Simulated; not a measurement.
# Mo in [Kr] 4d5 5s1: an all-electron calculation

What are the levels of neutral molybdenum, how large are its shells, and how does its energy divide?

The numbers are computed with a radial shooting solver on a logarithmic mesh, Libxc functionals (non-relativistic Kohn-Sham, LDA (Slater exchange, Perdew-Wang correlation), spin-polarised, spherical densities, point nucleus; open shells are filled with parallel spins first), except any that are marked as measured or tabulated.

**Experimental background.**

NIST reports: ionisation energy of Mo 7.09243 eV.

The runs below are set against these values where they give the same quantity.

## Step 1: The atom as given

| Item | Value |
| --- | --- |
| element | molybdenum (Z = 42) |
| charge | 0 |
| electrons | 42 |
| configuration | [Kr] 4d5 5s1 |

Outer shells as boxes (Hund's rule):

Mo
```
[Kr] core
4d [↑ ][↑ ][↑ ][↑ ][↑ ]
5s [↑ ]
```

In the logs a row gives level, spin channel, occupation and eigenvalue; Etot, Ekin, Encl (electron-nucleus), Eh (Hartree) and Exc are energies, all in hartree; err is the last residual, it the number of iterations.

## Step 2: The calculation

Settings of this run:

```text
Z 42
configuration [Kr] 4d5 5s1 5p0 6s0 4f0 5d0
relativity non-relativistic
functional lda,pw
spin polarised
nucleus point
```

Run with:

```
> python run_ks.py task.json out
```

All runs below come from this command, one after another.

Log:

```text
1s      1   1.0000        -709.20437226
2s      1   1.0000         -98.48515159
2p      1   3.0000         -90.77083417
3s      1   1.0000         -16.66122428
3p      1   3.0000         -13.69505642
3d      1   5.0000          -8.24024838
4s      1   1.0000          -2.25505205
4p      1   3.0000          -1.41320748
4d      1   5.0000          -0.18070138
5s      1   1.0000          -0.16560484
5p      1   0.0000          -0.05120437
6s      1   0.0000          -0.00065449
4f      1   0.0000           0.00027128
5d      1   0.0000           0.00018454
1s      2   1.0000        -709.20375660
2s      2   1.0000         -98.46660950
2p      2   3.0000         -90.75664120
3s      2   1.0000         -16.64791037
3p      2   3.0000         -13.68054660
3d      2   5.0000          -8.22097843
4s      2   1.0000          -2.15872000
4p      2   3.0000          -1.31065213
4d      2   0.0000          -0.07263460
5s      2   0.0000          -0.09309213
5p      2   0.0000          -0.01218249
6s      2   0.0000           0.00004871
4f      2   0.0000           0.00027128
5d      2   0.0000           0.00018454
Etot -3973.144947626303
Ekin 3970.408886142597
Encl -9466.205475758137
Eh 1640.0152848012349
Exc -117.36364281199765
err 7.07903100858275e-09
it 13
```

Residual by iteration: 2.3e+00, 1.6e+00, 1.3e-01, 3.2e-02, 3.2e-03, 2.5e-03, 2.6e-04, 6.2e-05, 1.8e-05, 6.9e-06, 1.4e-06, 7.1e-09, 7.1e-09.

## Step 3: Shells

From the orbitals of this run (lengths in bohr):

```
  level  occupation  energy (eV)      <r>  outermost maximum (interpolated)  90 % within  nodes
  1s up           1     -19298.4  0.03634                            0.0240       0.0646      0
1s down           1     -19298.4  0.03634                            0.0240       0.0646      0
  2s up           1      -2679.9   0.1589                             0.134        0.245      1
2s down           1      -2679.4   0.1589                             0.134        0.245      1
  2p up           3      -2470.0   0.1361                             0.106        0.221      0
2p down           3      -2469.6   0.1361                             0.106        0.221      0
  3s up           1      -453.38   0.4417                             0.395        0.652      2
3s down           1      -453.01   0.4416                             0.395        0.652      2
  3p up           3      -372.66   0.4365                             0.382        0.659      1
3p down           3      -372.27   0.4363                             0.382        0.659      1
  3d up           5      -224.23   0.4149                             0.322        0.663      0
3d down           5      -223.70   0.4146                             0.322        0.662      0
  4s up           1      -61.363    1.138                              1.01         1.66      3
4s down           1      -58.742    1.132                              1.01         1.65      3
  4p up           3      -38.455    1.252                              1.08         1.86      2
4p down           3      -35.665    1.244                              1.08         1.85      2
  4d up           5       -4.917    1.943                              1.38         3.21      1
  5s up           1       -4.506    3.561                              2.97         5.32      4
5s down           0       -2.533    4.070                              3.19         6.29      4
4d down           0       -1.976    2.088                              1.37         3.59      1
  5p up           0       -1.393    4.899                              3.90         7.54      3
5p down           0       -0.332    6.954                              5.07         11.3      3
  6s up           0       -0.018    21.70                              11.3         40.0      5
```

Radial density 4πr²ρ:

```
r (bohr)  4πr²ρ (e/bohr)
 0.00120          0.8386
 0.00187           1.941
 0.00291           4.290
 0.00455           9.156
 0.00712           18.08
  0.0112           31.67
  0.0173           45.97
  0.0271           52.01
  0.0424           46.04
  0.0659           48.12
   0.103           64.02
   0.161           52.35
   0.253           42.70
   0.392           47.32
   0.614           18.42
   0.961           11.47
    1.49           7.687
    2.33           2.270
    3.65          0.6571
    5.72         0.09683
```

Electron localisation function: r (bohr), ELF and a bar.

```
  0.00120  1.00 ##############################
  0.00187  1.00 ##############################
  0.00291  1.00 ##############################
  0.00455  1.00 ##############################
  0.00712  1.00 ##############################
   0.0112  1.00 ##############################
   0.0173  0.99 ##############################
   0.0271  0.91 ###########################
   0.0424  0.46 ##############
   0.0659  0.36 ###########
    0.103  0.74 ######################
    0.161  0.56 #################
    0.253  0.37 ###########
    0.392  0.78 #######################
    0.614  0.35 ##########
    0.961  0.56 #################
     1.49  0.70 #####################
     2.33  0.38 ###########
     3.65  0.39 ############
     5.72  0.24 #######
```

Radial Coulomb (F) and exchange (G) integrals, eV:

```
integral  shells   value
      F0  5s, 5s   6.902
      F0  5s, 4d   8.312
      G2  5s, 4d   1.832
      F0  5s, 4p   8.806
      G1  5s, 4p   0.518
      F0  5s, 4s   8.875
      G0  5s, 4s   0.335
      F0  4d, 4d  12.877
      F2  4d, 4d   6.184
      F4  4d, 4d   3.956
```

X-ray form factor f at sin θ/λ (1/Å): 0.05: 41.03, 0.15: 35.88, 0.25: 30.59, 0.4: 24.54, 0.6: 19.48, 1: 12.82, 1.5: 7.71.

## Step 4: Results

```
                        quantity                   value
                    total energy     -3973.14495 hartree
exchange-correlation share of it                  2.95 %
                            −T/E                  0.9993
          highest occupied level        5s up, -4.506 eV
    most extended occupied level  5s up, <r> = 3.56 bohr
 radius at density 0.001 e/bohr³               4.65 bohr
    maxima of the radial density                       4
         ionisation energy, NIST         7.092 (exp.) eV
```

**Reading.** 5 principal shells are occupied and 4 maxima appear in the radial density; where shells overlap, one shows as a shoulder or not at all. The ratio −T/E is 0.9993; for a non-relativistic Coulomb system it is 1 up to the kinetic part of correlation. The top level binds by 4.506 eV, 64 % of the NIST ionisation energy of 7.092 eV; the potential of a semilocal functional falls off too fast, so its top eigenvalue is too shallow. Relativity is left out here, which matters for elements this heavy. Open shells are spherical and high-spin; term and fine-structure splittings are not resolved.

The run behind this took 0.25 s on one thread (processor not recorded).
